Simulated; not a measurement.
# AsH2+ (triplet): inputs that go wrong at angle H2–As1–H3 = 161.0°

4 inputs are run for AsH2+ (triplet) as typed; the log has to tell whether the result can be used and what must change.

Computed with an electronic-structure code, Gaussian basis. Level: the settings change from run to run.

6 further runs of the same task are left out: 5 that didn't finish, 1 set aside as unsound or not needed.

### Step 1. The system

The geometry derives from a PBE0/def2-TZVP stationary point (not a proven minimum). One angle is set to the value named; bond lengths are kept. No spin-orbit coupling is included. The filled d shell of As may be among the frozen orbitals whatever the setting's name suggests; the logs give the count.

3 atoms, charge 1, spin multiplicity 3.

Atoms are counted from 1 here; the program's logs count them from 0.

Bond lengths: As1–H2 1.511 Å, As1–H3 1.511 Å. Angles: H2–As1–H3 161.0°.

As a file:

```xyz
3

As    0.0000   -0.0065    0.0000
H     0.0000    0.2429   -1.4907
H     0.0000    0.2429    1.4907
```

### Step 2. Input 1

in.yaml reads:

```yaml
crystal:
  periodic: [false, false, false]
  atoms:
    - {symbol: As, position_ang: [0.000000, 0.242915, -1.490660]}
    - {symbol: H, position_ang: [0.000000, 0.242915, -1.490660]}
    - {symbol: H, position_ang: [0.000000, 0.242915, 1.490660]}
basis:
  gaussian: {orbitals: STO-3G}
total_charge: 1
magnetization: {spin_polarized: false, initial_magnetization: 2}
hamiltonian: {pseudopotentials: {relativity: scalar}}
correlation: {active_space: {window: {electrons: 4, orbitals: 3}, fixed_orbitals: true, states: [{multiplicity: 3, weights: [1, 1, 1, 1]}]}}
```

Command:

```bash
> dft run in.yaml --threads 1 --pin off --events-out ev --progress --plain --max-ram 2393MiB
```

Log:

```text
Error: two nuclei lie on one point
```

Wall time 0.03 s (1 thread of Arm Neoverse V2, shared host).

Diagnosis: The run was refused. One atom lies on top of another. The shortest distance is 0.00 Å, against 1.51 Å in the geometry of step 1. Cure: restore its position.

### Step 3. Input 2

in.yaml reads:

```yaml
crystal:
  periodic: [false, false, false]
  atoms:
    - {symbol: As, position_ang: [0.000000, -0.006536, 0.000000]}
    - {symbol: H, position_ang: [0.000000, 0.242915, -1.490660]}
    - {symbol: H, position_ang: [0.000000, 0.242915, 1.490660]}
basis:
  gaussian: {orbitals: cc-pVDZ}
total_charge: 1
magnetization: {spin_polarized: false, initial_magnetization: 2}
correlation: {method: bccd_t, electrons: outside_noble_gas}
accuracy: high
scf: {lower_state_search: off}
symmetry: c1
```

Same command.

Log:

```text
Error: YAML parse error: error: line 14 column 1: unknown field `symmetry`, expected one of crystal, accuracy, basis, kpoints, hamiltonian, magnetization, projection, total_charge, correlation, batch, efield, external_charges, scf, relax, neb, saddle, md, ramp, phonons, dielectric, real_time, elastic, magnetic_configurations, gw, evaluate, workflow, output, checkpoint, execution
  --> <input>:14:1
   |
12 | accuracy: high
13 | scf: {lower_state_search: off}
14 | symmetry: c1
   | ^ unknown field `symmetry`, expected one of crystal, accuracy, basis, kpoints, hamiltonian, magnetization, projection, total_charge, correlation, batch, efield, external_charges, scf, relax, neb, saddle, md, ramp, phonons, dielectric, real_time, elastic, magnetic_configurations, gw, evaluate, workflow, output, checkpoint, execution
```

Run time: 0.03 s. Hardware: 1 thread of Arm Neoverse V2, shared host.

**Diagnosis.** The run was refused. The input holds a key that the program doesn't read here. Cure: remove it or spell it as the reference does.

### Step 4. Input 3

in.yaml reads:

```yaml
crystal:
  periodic: [false, false, false]
  atoms:
    - {symbol: As, position_ang: [0.000000, -0.006536, 0.000000]}
    - {symbol: H, position_ang: [0.000000, 0.242915, -1.490660]}
    - {symbol: H, position_ang: [0.000000, 0.242915, 1.490660]}
basis:
  gaussian: {orbitals: cc-pVDZ}
total_charge: 1
magnetization: {spin_polarized: true, initial_magnetization: 8}
hamiltonian: {xc: {name: B3LYP}}
correlation: {method: bccd_t, electrons: all}
```

The command is unchanged.

Log, cut to the lines that bear on the results:

```text
Functional definition: B3LYP
  name "B3LYP"
  cite "Stephens, Devlin, Chabalowski & Frisch, J. Phys. Chem. 98, 11623 (1994) doi:10.1021/j100096a001"
  cite "Becke, Phys. Rev. A 38, 3098 (1988) doi:10.1103/PhysRevA.38.3098"
  cite "Lee, Yang & Parr, Phys. Rev. B 37, 785 (1988) doi:10.1103/PhysRevB.37.785"
  cite "Vosko, Wilk & Nusair, Can. J. Phys. 58, 1200 (1980) doi:10.1139/p80-159"
[...]
417 factors; integrals over basis functions are off by at most 6.7e-4 eV
[...]
mean field -60780.47768406 eV, -2233.6413564017 hartree, gradient 1.2e-11 eV, S^2 20.000125; 8 other end points of the search recorded, 0 dependent functions left out
reference -60738.90540030 eV, -2232.1136031524 hartree; 21, 13 occupied and 16, 24 virtual orbitals, 417 factors
second order -1.06286438 eV of doubles, -0.09431097 eV of singles
cycle   1  -1.30166800 eV  change   -1.5e-1 eV  update   3.0e-2
[...]
cycle  77  -1.37594356 eV  change    1.4e-7 eV  update   1.1e-5
perturbative correction -0.01630265 eV, -0.0005991114 hartree
Total energy: -60740.29764652 eV, -2232.1647672571 hartree
```

Run time: 32 s. Hardware: 1 thread of Arm Neoverse V2, shared host.

What is wrong: The run converged, which proves nothing about the input. Far too many unpaired electrons are asked for. Its energy belongs to the state of multiplicity 9, not to the triplet that was meant. To mend it, set initial_magnetization to that of the wanted state.

### Step 5. Input 4

in.yaml reads:

```yaml
crystal:
  periodic: [false, false, false]
  atoms:
    - {symbol: As, position_ang: [0.000000, -0.012351, 0.000000]}
    - {symbol: H, position_ang: [0.000000, 0.459036, -2.816900]}
    - {symbol: H, position_ang: [0.000000, 0.459036, 2.816900]}
basis:
  gaussian: {orbitals: def2-TZVP}
total_charge: 1
magnetization: {spin_polarized: false, initial_magnetization: 2}
correlation: {method: ccsdt, electrons: outside_noble_gas}
accuracy: high
scf: {lower_state_search: light}
output: {forces: true}
```

Launched as before.

Log:

```text
Functional definition: HF
  name "HF"
  cite "Fock, Z. Phys. 61, 126 (1930) doi:10.1007/BF01340294"
  parent pbe
  exchange = exact_x
  correlation = 0
753 factors; integrals over basis functions are off by at most 4.7e-9 eV
mean field evaluation 1: about -60808.3220 eV, gradient 1.4e1 eV
mean field evaluation 2: about -60808.3261 eV, gradient 1.4e1 eV
mean field evaluation 4: about -60809.7299 eV, gradient 7.2e0 eV
mean field evaluation 8: about -60810.1376 eV, gradient 3.3e-1 eV
mean field evaluation 16: about -60810.1387 eV, gradient 6.0e-4 eV
mean field evaluation 32: about -60811.0895 eV, gradient 9.4e-1 eV
mean field evaluation 64: about -60810.1821 eV, gradient 2.6e-6 eV
mean field evaluation 96: about -60810.1821 eV, gradient 1.5e-5 eV
mean field evaluation 128: about -60810.9231 eV, gradient 2.3e-3 eV
mean field evaluation 160: about -60811.4757 eV, gradient 4.9e-1 eV
mean field evaluation 192: about -60811.4793 eV, gradient 1.5e-1 eV
mean field evaluation 224: about -60811.4783 eV, gradient 3.2e-2 eV
mean field evaluation 256: about -60811.0858 eV, gradient 3.4e0 eV
mean field evaluation 288: about -60811.1162 eV, gradient 6.1e0 eV
mean field evaluation 320: about -60810.1415 eV, gradient 2.1e-1 eV
mean field evaluation 352: about -60810.1387 eV, gradient 1.1e-2 eV
mean field evaluation 384: about -60809.1583 eV, gradient 5.5e0 eV
mean field evaluation 416: about -60809.2997 eV, gradient 2.4e0 eV
mean field evaluation 448: about -60809.5396 eV, gradient 1.0e0 eV
mean field evaluation 480: about -60802.2331 eV, gradient 9.1e0 eV
mean field evaluation 512: about -60810.1387 eV, gradient 3.0e-3 eV
mean field evaluation 544: about -60811.4903 eV, gradient 3.6e-1 eV
mean field evaluation 576: about -60807.6489 eV, gradient 6.1e-1 eV
mean field evaluation 608: about -60804.5623 eV, gradient 1.1e-1 eV
mean field evaluation 640: about -60807.0686 eV, gradient 1.0e-2 eV
mean field evaluation 672: about -60806.3981 eV, gradient 1.1e0 eV
mean field evaluation 704: about -60805.9025 eV, gradient 1.4e-1 eV
mean field evaluation 736: about -60810.3244 eV, gradient 8.7e0 eV
mean field evaluation 768: about -60811.1075 eV, gradient 6.8e-3 eV
mean field evaluation 800: about -60810.9231 eV, gradient 2.0e-3 eV
mean field evaluation 832: about -60805.0973 eV, gradient 8.7e0 eV
mean field evaluation 864: about -60807.1704 eV, gradient 7.9e0 eV
mean field evaluation 896: about -60810.1387 eV, gradient 2.0e-3 eV
mean field evaluation 928: about -60805.7084 eV, gradient 2.4e0 eV
mean field evaluation 960: about -60809.6055 eV, gradient 1.9e0 eV
mean field evaluation 992: about -60809.3650 eV, gradient 1.9e0 eV
mean field evaluation 1024: about -60809.4490 eV, gradient 1.8e0 eV
mean field evaluation 1056: about -60807.7546 eV, gradient 1.7e0 eV
mean field evaluation 1088: about -60810.1821 eV, gradient 9.4e-4 eV
mean field evaluation 1120: about -60809.5829 eV, gradient 7.0e-1 eV
mean field evaluation 1152: about -60809.3319 eV, gradient 2.1e0 eV
mean field evaluation 1184: about -60809.5457 eV, gradient 7.7e-1 eV
mean field evaluation 1216: about -60810.9198 eV, gradient 6.2e0 eV
mean field evaluation 1248: about -60805.6717 eV, gradient 1.1e-2 eV
mean field evaluation 1280: about -60809.9968 eV, gradient 3.1e0 eV
mean field evaluation 1312: about -60806.3107 eV, gradient 2.4e-1 eV
mean field evaluation 1344: about -60810.1821 eV, gradient 6.9e-4 eV
mean field evaluation 1376: about -60805.6756 eV, gradient 4.0e-1 eV
mean field evaluation 1408: about -60805.7166 eV, gradient 3.6e-1 eV
mean field evaluation 1440: about -60807.6517 eV, gradient 3.2e-1 eV
mean field -60811.49516615 eV, -2234.7812278443 hartree, gradient 1.9e-8 eV, S^2 2.000000; 22 other end points of the search recorded, 0 dependent functions left out
mean field evaluation 1472: about -60809.6080 eV, gradient 5.1e-2 eV
mean field evaluation 1504: about -60813.0940 eV, gradient 2.1e-3 eV
mean field evaluation 1536: about -60813.0921 eV, gradient 8.0e-2 eV
mean field evaluation 1568: about -60813.5390 eV, gradient 2.7e-8 eV
mean field evaluation 1600: about -60809.9966 eV, gradient 8.8e-8 eV
mean field evaluation 1632: about -60809.6073 eV, gradient 6.4e-6 eV
mean field evaluation 1664: about -60813.0610 eV, gradient 3.4e-1 eV
mean field evaluation 1696: about -60813.5362 eV, gradient 3.0e-1 eV
mean field evaluation 1728: about -60812.9356 eV, gradient 2.3e0 eV
mean field evaluation 1760: about -60813.0921 eV, gradient 4.6e-2 eV
mean field evaluation 1792: about -60811.0944 eV, gradient 4.3e-1 eV
determinant -60811.49516615 eV, -2234.7812278443 hartree, with singles and doubles -60814.27043957 eV, -2234.8832172613 hartree
determinant -60811.47836253 eV, -2234.7806103226 hartree, with singles and doubles -60814.26310143 eV, -2234.8829475896 hartree
determinant -60811.10754737 eV, -2234.7669831167 hartree, with singles and doubles -60815.29917121 eV, -2234.9210224516 hartree
determinant -60811.07079940 eV, -2234.7656326537 hartree, with singles and doubles -60815.18498382 eV, -2234.9168261424 hartree
determinant -60810.92306992 eV, -2234.7602036954 hartree, with singles and doubles -60813.81780926 eV, -2234.8665834041 hartree
determinant -60810.18206002 eV, -2234.7329720840 hartree, with singles and doubles -60815.18568512 eV, -2234.9168519148 hartree
determinant -60810.13868621 eV, -2234.7313781257 hartree, with singles and doubles -60815.15504320 eV, -2234.9157258451 hartree
determinant -60808.27653417 eV, -2234.6629453004 hartree, with singles and doubles -60814.57409192 eV, -2234.8943762791 hartree
determinant -60811.49516615 eV, -2234.7812278443 hartree, with singles and doubles -60814.24467519 eV, -2234.8822704378 hartree
determinant -60811.47836253 eV, -2234.7806103226 hartree, with singles and doubles -60814.23771790 eV, -2234.8820147621 hartree
determinant -60811.10754737 eV, -2234.7669831167 hartree, with singles and doubles -60815.22807444 eV, -2234.9184096936 hartree
determinant -60811.10754737 eV, -2234.7669831167 hartree, with singles and doubles -60815.32561451 eV, -2234.9219942251 hartree
determinant -60811.07079940 eV, -2234.7656326537 hartree, with singles and doubles -60815.26692781 eV, -2234.9198375287 hartree
determinant -60810.18206002 eV, -2234.7329720840 hartree, with singles and doubles -60815.29681322 eV, -2234.9209357971 hartree
determinant -60810.13868621 eV, -2234.7313781257 hartree, with singles and doubles -60815.28081501 eV, -2234.9203478736 hartree
mean field evaluation 1824: about -60811.1075 eV, gradient 2.1e-3 eV
determinant -60808.10465760 eV, -2234.6566289532 hartree, with singles and doubles -60815.13857546 eV, -2234.9151206668 hartree
determinant -60808.10465760 eV, -2234.6566289532 hartree, with singles and doubles -60815.51489292 eV, -2234.9289500783 hartree
the reference fills the natural orbitals of an unrestricted determinant, so it is not stationary
unrestricted determinant -60813.53896513 eV, -2234.8563360712 hartree, S^2 2.9984
14 core orbitals not correlated: weight in the atoms' cores, before any rotation towards them, 1.000 or more for the frozen orbitals, at most 0.000 for the correlated occupied ones
reference -60808.10465760 eV, -2234.6566289532 hartree; 4, 2 occupied and 42, 44 virtual orbitals, 753 factors
second order -4.50969226 eV of doubles, -1.53119349 eV of singles
cycle   1  -7.41023580 eV  change   -4.9e-7 eV  update   3.7e-2
cycle   2  -7.47168007 eV  change   -6.1e-2 eV  update   1.7e-2
cycle   3  -7.48910888 eV  change   -1.7e-2 eV  update   1.2e-2
cycle   4  -7.50432630 eV  change   -1.5e-2 eV  update   1.0e-2
cycle   5  -7.49942681 eV  change    4.9e-3 eV  update   9.8e-3
cycle   6  -7.50174415 eV  change   -2.3e-3 eV  update   8.9e-3
cycle   7  -7.51221465 eV  change   -1.0e-2 eV  update   8.3e-3
cycle   8  -7.51803639 eV  change   -5.8e-3 eV  update   7.5e-3
cycle   9  -7.52313809 eV  change   -5.1e-3 eV  update   7.2e-3
cycle  10  -7.53898829 eV  change   -1.6e-2 eV  update   6.3e-3
cycle  11  -7.53749205 eV  change    1.5e-3 eV  update   6.0e-3
cycle  12  -7.53284716 eV  change    4.6e-3 eV  update   5.4e-3
cycle  13  -7.55836714 eV  change   -2.6e-2 eV  update   5.0e-3
cycle  14  -7.56195596 eV  change   -3.6e-3 eV  update   6.4e-3
cycle  15  -7.55275372 eV  change    9.2e-3 eV  update   5.2e-3
cycle  16  -7.56019376 eV  change   -7.4e-3 eV  update   3.7e-3
cycle  17  -7.54185390 eV  change    1.8e-2 eV  update   3.8e-3
cycle  18  -7.54379323 eV  change   -1.9e-3 eV  update   4.4e-3
cycle  19  -7.55072650 eV  change   -6.9e-3 eV  update   4.0e-3
cycle  20  -7.54983242 eV  change    8.9e-4 eV  update   3.5e-3
cycle  21  -7.54830182 eV  change    1.5e-3 eV  update   3.8e-3
cycle  22  -7.56647516 eV  change   -1.8e-2 eV  update   4.2e-3
cycle  23  -7.55413758 eV  change    1.2e-2 eV  update   2.6e-3
cycle  24  -7.55186857 eV  change    2.3e-3 eV  update   3.0e-3
cycle  25  -7.54959709 eV  change    2.3e-3 eV  update   3.3e-3
cycle  26  -7.55248988 eV  change   -2.9e-3 eV  update   3.2e-3
cycle  27  -7.55506002 eV  change   -2.6e-3 eV  update   3.2e-3
cycle  28  -7.55933624 eV  change   -4.3e-3 eV  update   2.7e-3
cycle  29  -7.55961378 eV  change   -2.8e-4 eV  update   2.3e-3
cycle  30  -7.55904611 eV  change    5.7e-4 eV  update   2.3e-3
cycle  31  -7.55958038 eV  change   -5.3e-4 eV  update   2.3e-3
cycle  32  -7.56008774 eV  change   -5.1e-4 eV  update   2.3e-3
cycle  33  -7.56009231 eV  change   -4.6e-6 eV  update   2.3e-3
cycle  34  -7.55978019 eV  change    3.1e-4 eV  update   2.3e-3
cycle  35  -7.56102735 eV  change   -1.2e-3 eV  update   2.3e-3
cycle  36  -7.56114656 eV  change   -1.2e-4 eV  update   2.3e-3
cycle  37  -7.56124676 eV  change   -1.0e-4 eV  update   2.3e-3
cycle  38  -7.56079895 eV  change    4.5e-4 eV  update   2.3e-3
cycle  39  -7.56099652 eV  change   -2.0e-4 eV  update   2.3e-3
cycle  40  -7.56088652 eV  change    1.1e-4 eV  update   2.3e-3
cycle  41  -7.56677251 eV  change   -5.9e-3 eV  update   2.2e-3
cycle  42  -7.56575942 eV  change    1.0e-3 eV  update   2.1e-3
cycle  43  -7.57117232 eV  change   -5.4e-3 eV  update   1.8e-3
cycle  44  -7.56154512 eV  change    9.6e-3 eV  update   2.1e-3
cycle  45  -7.56347068 eV  change   -1.9e-3 eV  update   1.8e-3
cycle  46  -7.56290380 eV  change    5.7e-4 eV  update   1.7e-3
cycle  47  -7.57068247 eV  change   -7.8e-3 eV  update   1.6e-3
cycle  48  -7.57250923 eV  change   -1.8e-3 eV  update   1.6e-3
Error: SIGTERM received: run cancelled behind 1835 evaluations of the mean field
```

Run time: 79 s. Hardware: 1 thread of Arm Neoverse V2, shared host.

Diagnosis: The run was cut at its time limit. The coordinates are scaled by the bohr-ångström factor. The shortest distance is 2.86 Å, against 1.51 Å in the geometry of step 1. To mend it, restore the coordinates in ångström.

### Step 6. How the runs ended

```
input                    level                  ended                                                     cause    time
    1        CASCI(4,3)/STO-3G                refused                           one atom lies on top of another  0.03 s
    2  BCCD(T) on ROHF/cc-pVDZ                refused  the input holds a key that the program doesn't read here  0.03 s
    3          BCCD(T)/cc-pVDZ              converged             far too many unpaired electrons are asked for    32 s
    4  CCSDT on ROHF/def2-TZVP  cut at its time limit    the coordinates are scaled by the bohr-ångström factor    79 s
```

2 refused, 1 converged, 1 cut at its time limit. The input that converges on a wrong geometry or spin is the dangerous one: no error points at it, so geometry and ⟨S²⟩ have to be checked.
